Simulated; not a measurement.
# TiGe2: what a guessed cell relaxes into, part 3 of 4

Aim: relax a trial structure of TiGe2 and see where it ends.

DFT PBE, scalar-relativistic, plane waves, PAW.

### Step 4. Another rough relaxation

The end of the coarse run is made exact in the group found at a tolerance of 0.06 Å and reduced to its primitive cell.

File input.yaml:

```yaml
crystal:
  lattice:
    - [4.6000234373, 0.0, 0.0]
    - [-2.3000117186, 3.9837371547, 0.0]
    - [0.0, 0.0, 2.721610982]
  atoms:
    - { symbol: Ti, position: [0.0, 0.0, 0.5] }
    - { symbol: Ge, position: [0.6666666667, 0.3333333333, 0.0] }
    - { symbol: Ge, position: [0.3333333333, 0.6666666667, 0.0] }
basis:
  ecutwfc: 420
kpoints:
  mp_grid: { grid: [6, 6, 6] }
hamiltonian:
  xc: pbe
scf:
  occupations: { method: gaussian, width: 0.1 }
  lower_state_search: "off"
output:
  forces: true
  stress: true
  eigenvalues: true
relax:
  adjacent_minimum: "off"
  f_tol: 0.04
  max_steps: 70
  cell: { stress_tol: 0.4 }
```

Command:

```console
> dft run input.yaml --threads 1 --pin off --max-ram 2560MiB --backend cpu --events-out ev --progress --plain --runs-dir out
```

Log:

```text
Warning: RAYON_NUM_THREADS=1 ignored (pool sized by the plan → 1); use --threads N
Engine: dft, aarch64-unknown-linux-gnu
Pseudopotentials: kind: paw
Pseudopotential: Ti, paw, valence charge 12, recommended cutoff 420 eV (normal), Ti.paw
Pseudopotential: Ge, paw, valence charge 14, recommended cutoff 420 eV (normal), Ge.paw
Functional definition: PBE
  parameter kappa = 0.804
  parameter beta = 0.06672455060314922
  exchange = pbe_x(kappa = kappa, mu = beta*pi^2/3)
  correlation = pbe_c(beta = beta)
Crystal: 3 atoms, lattice volume = 49.874 Å³
Basis set: ecut = 420 eV, 963 PW (Γ), exchange–correlation on 64×64×40 points (8 copies of the dense FFT grid, shifted against one another)
Bands: 24, of which v1, the nominal top of the filled ones, is band 20 counted from 1 (19 counted from 0)
Symmetry: 24 space group operations
Space group: P6/mmm (ITA 191), of the structure as read, at distance tolerance 3.7e-5 Å
k-points: 28 of 216
Non-local potential: Ti, projectors of the file, l = 0: 3, l = 1: 2, l = 2: 3, l = 3: 1
Non-local potential: Ge, projectors of the file, l = 0: 2, l = 1: 2, l = 2: 3, l = 3: 1
PAW form: soft (Blöchl's): semilocal exchange-correlation on the pseudo side does not see the compensation charge
PAW one-centre angular grid: Ti, 590 points (default); XC on 64 Gauss nodes
PAW one-centre angular grid: Ge, 590 points (default); XC on 64 Gauss nodes
Initial density: superposition of atomic densities (neutral atoms: chi_scale 0, normalization atom), corrected by the library's trained network
Initial wavefunctions: pseudopotential atomic-orbital guess
Functional: x = pbe(κ = 0.804, μ = 0.2195149727645171), c = pbe(β = 0.06672455060314922)
SCF iter   1: F=—  HF=-11089.870381 eV  |F-HF|=—  |Δ(HF+E_count)|=         —  Δρ=1.36e-2  dr2=1.87e-1  ethr=1.77e-3  ⟨swp⟩=5.3  Hψ=5344  notcnv=0  defer=2
automatic band count: the SCF goes on with 28 bands, as 24 were too few: the levels above may hold too much charge
preconditioner: auto → none  [metal: Δε(μ)=0.149 eV  Ē_g=20.574 eV  σ=0.100 eV  W_gap=0.50  n_scr=8 (ndim 8)  ℏωp=29.7 eV  f_vac=0.000  D(μ)=1.51/eV (n_scr^D=8)  sad-step TF]
SCF iter   2: F=—  HF=-11089.862573 eV  |F-HF|=—  |Δ(HF+E_count)|=   7.81e-3  Δρ=1.11e-2  dr2=1.31e-1  ethr=4.68e-4  ⟨swp⟩=1.0  Hψ=1008  notcnv=0  defer=4
SCF iter   3: F=—  HF=-11089.845951 eV  |F-HF|=—  |Δ(HF+E_count)|=   1.66e-2  Δρ=2.41e-3  dr2=2.28e-3  ethr=3.29e-4  ⟨swp⟩=2.0  Hψ=887  notcnv=0  defer=4
SCF iter   4: F=—  HF=-11089.845897 eV  |F-HF|=—  |Δ(HF+E_count)|=   5.35e-5  Δρ=8.61e-4  dr2=2.68e-4  ethr=5.71e-6  ⟨swp⟩=2.0  Hψ=1179  notcnv=0  defer=4
SCF iter   5: F=—  HF=-11089.845571 eV  |F-HF|=—  |Δ(HF+E_count)|=   3.26e-4  Δρ=1.79e-4  dr2=2.65e-5  ethr=6.69e-7  ⟨swp⟩=2.0  Hψ=1173  notcnv=0  defer=4
SCF iter   6: F=—  HF=-11089.845572 eV  |F-HF|=—  |Δ(HF+E_count)|=   5.07e-7  Δρ=5.18e-5  dr2=1.51e-6  ethr=6.63e-8  ⟨swp⟩=1.8  Hψ=756  notcnv=0  defer=6
SCF iter   7: F=-11089.845571 eV  HF=-11089.845571 eV  |F-HF|=7.21e-9  |Δ(HF+E_count)|=   1.05e-7  Δρ=7.64e-6  dr2=1.12e-8  ethr=2.50e-10  ⟨swp⟩=6.5  Hψ=3056  notcnv=0
the search or the solves at the SCF's close seem to have found levels that the self-consistency loop had missed (the run counts 2). By its estimate they hold under 1e-12 electrons; where the run keeps them, the occupations were computed again with them
SCF 1 converged in 7 iterations: F = -11089.845571 eV  dr2 = 1.12e-8
relax step   1: F+E_penalty+E_count = -11089.84557149 eV  Δ(F+E_penalty+E_count) = +0.000e0 eV  max|allowed force component| = 9.252e-17 eV/Å  Δτ_max = 0.0000 Å  P = +0.232 GPa  Ω = 49.874 Å³  (7 SCF iters, dr2 threshold 1.00e-7 eV, accepted)
Crystal: 3 atoms, lattice volume = 50.152 Å³
Basis set: ecut = 420 eV, 975 PW (Γ), exchange–correlation on 64×64×40 points (8 copies of the dense FFT grid, shifted against one another)
Bands: 28, of which v1, the nominal top of the filled ones, is band 20 counted from 1 (19 counted from 0)
Initial density: handed on by an earlier stage of this run
Initial wavefunctions: those handed on with the density
iter 1 solved again at ethr=4.23e-5 eV; its pass at ethr=3.10e-3 eV (dr2=1.69e-2 eV) is discarded
SCF iter   1: F=—  HF=-11089.897210 eV  |F-HF|=—  |Δ(HF+E_count)|=         —  Δρ=5.21e-3  dr2=1.73e-2  ethr=4.23e-5  ⟨swp⟩=1.0  Hψ=3894  notcnv=0
preconditioner: auto → none  [insulator: Δε(μ)=0.144 eV  Ē_g=20.693 eV  σ=0.100 eV  W_gap=0.69  n_scr=8 (ndim 8)  ℏωp=29.7 eV  f_vac=0.000  D(μ)=1.21/eV (n_scr^D=6)  ε∞_Penn≈3.1]
SCF iter   2: F=—  HF=-11089.893213 eV  |F-HF|=—  |Δ(HF+E_count)|=   4.00e-3  Δρ=1.78e-3  dr2=1.38e-3  ethr=4.23e-5  ⟨swp⟩=1.3  Hψ=793  notcnv=0
SCF iter   3: F=—  HF=-11089.893058 eV  |F-HF|=—  |Δ(HF+E_count)|=   1.54e-4  Δρ=3.97e-4  dr2=2.33e-5  ethr=3.45e-6  ⟨swp⟩=1.5  Hψ=806  notcnv=0
SCF iter   4: F=—  HF=-11089.893084 eV  |F-HF|=—  |Δ(HF+E_count)|=   2.56e-5  Δρ=6.69e-5  dr2=9.06e-7  ethr=5.81e-8  ⟨swp⟩=2.8  Hψ=1277  notcnv=0
iter 5 did not close the SCF: its close was put off for the readings that it lacked (scf_convergence_deferred on its scf_iter line)
SCF iter   5: F=-11089.893084 eV  HF=-11089.893084 eV  |F-HF|=8.74e-8  |Δ(HF+E_count)|=   4.02e-7  Δρ=1.56e-5  dr2=5.82e-8  ethr=2.27e-9  ⟨swp⟩=2.0  Hψ=1236  notcnv=0
SCF iter   6: F=-11089.893084 eV  HF=-11089.893084 eV  |F-HF|=6.72e-9  |Δ(HF+E_count)|=   2.30e-8  Δρ=4.31e-6  dr2=8.64e-9  ethr=1.45e-10  ⟨swp⟩=2.0  Hψ=2402  notcnv=0
SCF 2 converged in 6 iterations: F = -11089.893084 eV  dr2 = 8.64e-9
relax step   2: F+E_penalty+E_count = -11089.89308443 eV  Δ(F+E_penalty+E_count) = -4.751e-2 eV  max|allowed force component| = 1.912e-16 eV/Å  Δτ_max = 0.0000 Å  P = -0.537 GPa  Ω = 50.152 Å³  energy of the carried Pulay correction = -5.801e-5 eV  (6 SCF iters, dr2 threshold 3.00e-7 eV, accepted)
Crystal: 3 atoms, lattice volume = 49.726 Å³
iter 1 solved again at ethr=3.78e-6 eV; its pass at ethr=3.10e-3 eV (dr2=1.51e-3 eV) is discarded
SCF iter   1: F=—  HF=-11089.893574 eV  |F-HF|=—  |Δ(HF+E_count)|=         —  Δρ=1.12e-3  dr2=1.52e-3  ethr=3.78e-6  ⟨swp⟩=2.0  Hψ=3587  notcnv=0
preconditioner: auto → none  [insulator: Δε(μ)=0.131 eV  Ē_g=20.736 eV  σ=0.100 eV  W_gap=0.61  n_scr=8 (ndim 8)  ℏωp=29.8 eV  f_vac=0.000  D(μ)=1.59/eV (n_scr^D=8)  ε∞_Penn≈3.1]
SCF iter   2: F=—  HF=-11089.893332 eV  |F-HF|=—  |Δ(HF+E_count)|=   2.43e-4  Δρ=4.25e-4  dr2=1.53e-4  ethr=3.78e-6  ⟨swp⟩=1.1  Hψ=787  notcnv=0
SCF iter   3: F=—  HF=-11089.893325 eV  |F-HF|=—  |Δ(HF+E_count)|=   6.69e-6  Δρ=1.06e-4  dr2=8.15e-6  ethr=3.83e-7  ⟨swp⟩=1.3  Hψ=798  notcnv=0
iter 4 did not close the SCF: its close was put off for the readings that it lacked (scf_convergence_deferred on its scf_iter line)
SCF iter   4: F=-11089.893324 eV  HF=-11089.893325 eV  |F-HF|=2.80e-7  |Δ(HF+E_count)|=   3.78e-7  Δρ=2.43e-5  dr2=1.57e-7  ethr=2.04e-8  ⟨swp⟩=2.0  Hψ=1183  notcnv=0
iter 5 did not close the SCF: its close was put off for the readings that it lacked (scf_convergence_deferred on its scf_iter line)
SCF iter   5: F=-11089.893324 eV  HF=-11089.893324 eV  |F-HF|=1.15e-8  |Δ(HF+E_count)|=   9.57e-8  Δρ=7.92e-6  dr2=1.18e-8  ethr=3.92e-10  ⟨swp⟩=2.0  Hψ=1231  notcnv=0
SCF iter   6: F=-11089.893324 eV  HF=-11089.893325 eV  |F-HF|=8.51e-10  |Δ(HF+E_count)|=   1.35e-8  Δρ=7.97e-7  dr2=2.21e-10  ethr=2.95e-11  ⟨swp⟩=1.0  Hψ=2244  notcnv=0
SCF 3 converged in 6 iterations: F = -11089.893324 eV  dr2 = 2.21e-10
relax step   3: F+E_penalty+E_count = -11089.89332450 eV  Δ(F+E_penalty+E_count) = -2.401e-4 eV  max|allowed force component| = 2.375e-16 eV/Å  Δτ_max = 0.0000 Å  P = +0.400 GPa  Ω = 49.726 Å³  energy of the carried Pulay correction = +2.703e-5 eV  (6 SCF iters, dr2 threshold 3.00e-7 eV, accepted)
Crystal: 3 atoms, lattice volume = 49.900 Å³
iter 1 solved again at ethr=6.86e-7 eV; its pass at ethr=3.10e-3 eV (dr2=2.75e-4 eV) is discarded
SCF iter   1: F=—  HF=-11089.893696 eV  |F-HF|=—  |Δ(HF+E_count)|=         —  Δρ=4.90e-4  dr2=2.66e-4  ethr=6.86e-7  ⟨swp⟩=2.0  Hψ=3578  notcnv=0
preconditioner: auto → none  [insulator: Δε(μ)=0.114 eV  Ē_g=20.740 eV  σ=0.100 eV  W_gap=0.55  n_scr=8 (ndim 8)  ℏωp=29.7 eV  f_vac=0.000  D(μ)=1.79/eV (n_scr^D=8)  ε∞_Penn≈3.1]
SCF iter   2: F=—  HF=-11089.893662 eV  |F-HF|=—  |Δ(HF+E_count)|=   3.37e-5  Δρ=1.73e-4  dr2=2.17e-5  ethr=6.64e-7  ⟨swp⟩=1.1  Hψ=788  notcnv=0
SCF iter   3: F=—  HF=-11089.893660 eV  |F-HF|=—  |Δ(HF+E_count)|=   2.22e-6  Δρ=4.88e-5  dr2=1.48e-6  ethr=5.42e-8  ⟨swp⟩=1.3  Hψ=797  notcnv=0
iter 4 did not close the SCF: its close was put off for the readings that it lacked (scf_convergence_deferred on its scf_iter line)
SCF iter   4: F=-11089.893659 eV  HF=-11089.893660 eV  |F-HF|=6.15e-8  |Δ(HF+E_count)|=   3.89e-8  Δρ=1.10e-5  dr2=3.08e-8  ethr=3.71e-9  ⟨swp⟩=2.0  Hψ=1196  notcnv=0
iter 5 did not close the SCF: its close was put off for the readings that it lacked (scf_convergence_deferred on its scf_iter line)
SCF iter   5: F=-11089.893660 eV  HF=-11089.893660 eV  |F-HF|=2.06e-9  |Δ(HF+E_count)|=   2.24e-8  Δρ=3.47e-6  dr2=2.23e-9  ethr=7.71e-11  ⟨swp⟩=2.0  Hψ=1233  notcnv=0
SCF iter   6: F=-11089.893660 eV  HF=-11089.893660 eV  |F-HF|=2.69e-10  |Δ(HF+E_count)|=   2.52e-9  Δρ=4.29e-7  dr2=6.32e-11  ethr=5.56e-12  ⟨swp⟩=1.0  Hψ=2243  notcnv=0
SCF 4 converged in 6 iterations: F = -11089.893660 eV  dr2 = 6.32e-11
relax step   4: F+E_penalty+E_count = -11089.89365952 eV  Δ(F+E_penalty+E_count) = -3.350e-4 eV  max|allowed force component| = 7.093e-17 eV/Å  Δτ_max = 0.0000 Å  P = -0.003 GPa  Ω = 49.900 Å³  energy of the carried Pulay correction = -7.664e-6 eV  (6 SCF iters, dr2 threshold 3.00e-7 eV, accepted)
Basis set: ecut = 420 eV, 975 PW (Γ), exchange–correlation on 64×64×36 points (8 copies of the dense FFT grid, shifted against one another)
Initial wavefunctions: pseudopotential atomic-orbital guess (no wavefunctions were taken with the density)
iter 1 solved again at ethr=2.50e-8 eV; its pass at ethr=3.10e-3 eV (dr2=1.00e-5 eV) is discarded
SCF iter   1: F=—  HF=-11089.892413 eV  |F-HF|=—  |Δ(HF+E_count)|=         —  Δρ=8.31e-4  dr2=7.20e-6  ethr=2.50e-8  ⟨swp⟩=3.0  Hψ=4645  notcnv=0
preconditioner: auto → none  [insulator: Δε(μ)=0.122 eV  Ē_g=20.734 eV  σ=0.100 eV  W_gap=0.58  n_scr=8 (ndim 8)  ℏωp=29.7 eV  f_vac=0.000  D(μ)=1.72/eV (n_scr^D=8)  ε∞_Penn≈3.1]
SCF iter   2: F=—  HF=-11089.893380 eV  |F-HF|=—  |Δ(HF+E_count)|=   9.68e-4  Δρ=4.15e-4  dr2=1.80e-6  ethr=1.80e-8  ⟨swp⟩=1.0  Hψ=784  notcnv=0
SCF iter   3: F=—  HF=-11089.893672 eV  |F-HF|=—  |Δ(HF+E_count)|=   2.92e-4  Δρ=7.60e-6  dr2=1.89e-8  ethr=4.50e-9  ⟨swp⟩=1.0  Hψ=784  notcnv=0
iter 4 did not close the SCF: its close was put off for the readings that it lacked (scf_convergence_deferred on its scf_iter line)
SCF iter   4: F=-11089.893672 eV  HF=-11089.893672 eV  |F-HF|=2.66e-10  |Δ(HF+E_count)|=   7.42e-9  Δρ=1.31e-6  dr2=3.94e-10  ethr=4.73e-11  ⟨swp⟩=2.0  Hψ=1240  notcnv=0
iter 5 did not close the SCF: its close was put off for the readings that it lacked (scf_convergence_deferred on its scf_iter line)
SCF iter   5: F=-11089.893672 eV  HF=-11089.893672 eV  |F-HF|=3.64e-12  |Δ(HF+E_count)|=  3.64e-11  Δρ=4.55e-7  dr2=9.01e-11  ethr=1.00e-12  ⟨swp⟩=2.0  Hψ=1201  notcnv=0
SCF iter   6: F=-11089.893672 eV  HF=-11089.893672 eV  |F-HF|=3.64e-12  |Δ(HF+E_count)|=  3.64e-11  Δρ=9.04e-8  dr2=3.50e-12  ethr=1.00e-12  ⟨swp⟩=2.0  Hψ=2104  notcnv=0
SCF 5 converged in 6 iterations: F = -11089.893672 eV  dr2 = 3.50e-12
relax step   5: F+E_penalty+E_count = -11089.89367217 eV  Δ(F+E_penalty+E_count) = -1.266e-5 eV  max|allowed force component| = 4.318e-17 eV/Å  Δτ_max = 0.0000 Å  P = +0.001 GPa  Ω = 49.900 Å³  stress off target by 1.85e-2 GPa  SCF on the basis re-selected at this cell (its energy is not comparable with the rows above)  (6 SCF iters)
basis re-selected at this cell: Δ(F+E_penalty+E_count) = -1.266e-5 eV, ΔP = +0.004 GPa vs the last step (what re-selecting the basis moved, of the pressure what is left beyond the Pulay correction that the steps carried, after the strain that the cell walked since its last selection, with what the two solves' SCF thresholds leave and, on support functions, any second-order correction that the steps lacked; it is no measure of the basis error at this ecutwfc). The dense FFT grid was sized anew with the basis: this SCF ran on 32×32×18 points, the steps before it on 32×32×20, so part of this shift can come from that change (see relax.cell in the input reference). This SCF's stress stands 1.85e-2 GPa from its target on what of the cell is left free (relax.cell.stress_tol is 4.00e-1 GPa) and its largest allowed force component is 4.32e-17 eV/Å (relax.f_tol is 4.00e-2 eV/Å): within both
SCF converged after 6 iterations
Free energy (F): -11089.893672 eV
Harris-Foulkes:  -11089.893672 eV  (|F-HF|=3.64e-12)
Internal energy: -11089.885053 eV  (E = F + TS)
E sigma→0 (E₀):  -11089.889363 eV
Entropy (-TS):   -0.008619 eV (-2.873 meV/atom)
Fermi energy:    13.566386 eV
--- Per-component energies (eV) ---
  E_band       = -320.350714
  E_kinetic    = 497.103150
  E_local      = -4889.352326  (includes V_loc(G=0)·N_el)
  E_nonlocal   = 845.113751
  E_hartree    = 2137.325134
  E_xc         = -250.036451
  E_vxc        = -253.139859  (∫ρ·V_xc dr)
  E_paw        = -5086.471473  (= ΣΔE_a)
  E_vpaw       = -794.726423  (= ΣTr[D̂ρ^β])
  E_aug_tail   = 0.000740  (compensation charges beyond the density's cutoff)
  E_ewald      = -4343.567577
  E_smearing   = -0.008619  (= −TS)
  E_closure    = -0.000000  (closes the sum)
  Σ components = -11089.893672   (vs F -11089.893672, Δ=0.00e0)
--- Forces (eV/Å), atoms counted from 1 ---
  atom   1  Ti     0.00000000     0.00000000     0.00000000
  atom   2  Ge    -0.00000000     0.00000000     0.00000000
  atom   3  Ge     0.00000000    -0.00000000    -0.00000000
  max |Σ_I F_I| component: 1.85e-17 eV/Å
--- Stress (GPa, compression-positive) ---
        0.010744      -0.000000       0.000000
       -0.000000       0.010744      -0.000000
        0.000000      -0.000000      -0.018461
  P = ⅓ Tr σ = 0.0010 GPa (0.010 kbar)
--- Band table (eV; the first three rows and the last of 28) ---
  k-point 0: bands = ["-43.3277", "-19.6950", "-19.6950", "-18.9918", "-11.3787", "-11.3003", "-11.2000", "-11.2000", "-11.1522", "-11.1522", "-11.1366", "-11.1366", "-11.1092", "-11.1092", "0.4170", "6.7690", "8.8653", "8.8653", "12.1219", "12.7331", "12.7331", "16.2208", "16.2208", "16.3830", "16.3830", "17.7219", "20.8223", "25.2003"]
  k-point 1: bands = ["-43.2976", "-19.6691", "-19.6691", "-19.2077", "-11.3152", "-11.2308", "-11.1979", "-11.1979", "-11.1798", "-11.1798", "-11.1367", "-11.1367", "-11.1294", "-11.1294", "1.0175", "7.3399", "9.4420", "9.4420", "12.6045", "12.6045", "12.8187", "16.2946", "16.2946", "16.4244", "16.4409", "16.4409", "18.0827", "21.5322"]
  k-point 2: bands = ["-43.2368", "-19.6253", "-19.6168", "-19.6168", "-11.2385", "-11.2385", "-11.1897", "-11.1897", "-11.1888", "-11.1771", "-11.1771", "-11.1292", "-11.1292", "-11.0913", "2.7874", "9.0869", "10.3178", "11.0845", "11.0845", "12.1603", "12.1603", "15.5961", "15.5961", "16.1490", "16.3128", "17.7192", "17.7192", "18.8533"]
  k-point 27: bands = ["-43.2060", "-19.8263", "-19.5925", "-19.5925", "-11.2760", "-11.2438", "-11.2326", "-11.2326", "-11.1913", "-11.1812", "-11.1812", "-11.0649", "-11.0480", "-11.0480", "6.5941", "6.5941", "9.1690", "9.1690", "10.9470", "13.7191", "13.7191", "13.9299", "15.0438", "15.0438", "18.7486", "18.7486", "19.2081", "19.9091"]
--- Relaxed structure (4 steps of the walk, 4 accepted, 1 SCFs on fresh bases) ---
  F+E_penalty+E_count = -11089.89367217 eV   max|allowed force component| = 4.318e-17 eV/Å   (the final SCF, on the basis selected at the relaxed cell)
  cell:  # Å, volume = 49.9000 Å³
    - [4.67822796901478, -2.935824993326908e-11, -1.332570174467806e-18]
    - [-2.3391139844819646, 4.0514642658763576, 6.662850872266598e-19]
    - [-7.884172049454851e-19, -5.695968810630795e-34, 2.632732564677283]
  atoms:
    - { symbol: Ti, position: [3.6111186457260672e-34, 3.3035616496860084e-34, 0.5] }
    - { symbol: Ge, position: [0.6666666666666667, 0.3333333333333333, 4.81482486096809e-34] }
    - { symbol: Ge, position: [0.33333333333333326, 0.6666666666666667, -4.977569056157238e-34] }
```

Run time: 12 s. Hardware: 1 thread of Arm Neoverse V1, shared host; peak memory 0.35 GiB.

Step by step:

| step | E - E(step 1) (eV/cell) | largest force component (eV/Å) | pressure (GPa) | volume (Å³) |
| --- | --- | --- | --- | --- |
| 1 | 0.0000 | 0.0000 | 0.23 | 49.87 |
| 2 | -0.0475 | 0.0000 | -0.54 | 50.15 |
| 3 | -0.0478 | 0.0000 | 0.40 | 49.73 |
| 4 | -0.0481 | 0.0000 | 0.00 | 49.90 |
| 5 | -0.0481 | 0.0000 | 0.00 | 49.90 |

Step 1 is the start. Step 5 repeats the geometry before it on a plane-wave basis chosen anew for that cell, so its energy need not be comparable with the rows above.

|  | before | after | change |
| --- | --- | --- | --- |
| a (Å) | 4.600 | 4.678 | +1.7 % |
| b (Å) | 4.600 | 4.678 | +1.7 % |
| c (Å) | 2.722 | 2.633 | -3.3 % |
| volume (Å³/atom) | 16.62 | 16.63 | +0.1 % |
| shortest distance (Å) | 2.656 | 2.633 | -0.9 % |
| space group (0.01 Å) | P6/mmm | P6/mmm | same |

The run keeps the 24 symmetry operations of the start, so it could not have lowered the symmetry.

### Step 5. Spin check on a coarse mesh

File input.yaml:

```yaml
crystal:
  lattice:
    - [4.678227969, 0.0, 0.0]
    - [-2.3391139845, 4.0514642659, 0.0]
    - [0.0, 0.0, 2.6327325647]
  atoms:
    - { symbol: Ti, position: [0.0, 0.0, 0.5], spin: 1.0 }
    - { symbol: Ge, position: [0.6666666667, 0.3333333333, 0.0] }
    - { symbol: Ge, position: [0.3333333333, 0.6666666667, 0.0] }
basis:
  ecutwfc: 420
kpoints:
  mp_grid: { grid: [6, 6, 6] }
hamiltonian:
  xc: pbe
scf:
  occupations: { method: gaussian, width: 0.1 }
  lower_state_search: "off"
output:
  forces: true
  stress: true
  eigenvalues: true
  populations: true
magnetization:
  spin_polarized: true
```

Command:

```console
> dft run input.yaml --threads 1 --pin off --max-ram 2560MiB --backend cpu --events-out ev --progress --plain --runs-dir out
```

Log, cut to the lines that bear on the results:

```text
[...]
SCF converged after 19 iterations
Magnetization: -0.0000 μB (20.0000 up, 20.0000 down)
Absolute magnetization: 0.0000 μB (∫|ρ↑−ρ↓|, with the PAW one-centre terms)
Spin contamination: 0.0000 ħ² per cell (⟨S²⟩ above its minimum at these occupations)
Per-site moments (μB) at R_I (Å): [(-6.794799842728486e-6, 1.0860021829387498), (6.193358665964572e-7, 1.0860021829387498), (6.193358666454284e-7, 1.0860021829387498)]
[...]
        0.010740       0.000000       0.000000
        0.000000       0.010740       0.000000
        0.000000       0.000000      -0.018461
  P = ⅓ Tr σ = 0.0010 GPa (0.010 kbar)
--- Band table (eV; the first three rows and the last of 56) ---
[... band rows left out ...]
[...]
--- Löwdin populations: 3 sites ---
  site symbol       q [e]    m [muB]
     0     Ti     11.4383    -0.0000
     1     Ge     14.2143     0.0000
     2     Ge     14.2143     0.0000
  spilling = 0.003330 (of n_electrons = 40.000000)
```

Wall time 10 s (1 thread of Arm Neoverse V1, shared host); peak memory 0.35 GiB.

Per atom:

```
atom  Löwdin electrons
 Ti1             11.44
 Ge2             14.21
 Ge3             14.21
```

The same cell is solved with trial moments on Ti. The largest site moment that stays is 0.00 μB and the cell's total 0.00 μB. The workflow keeps spin only above 0.25 μB on a site, so the next run goes without spin.

[end of part 3 of 4]
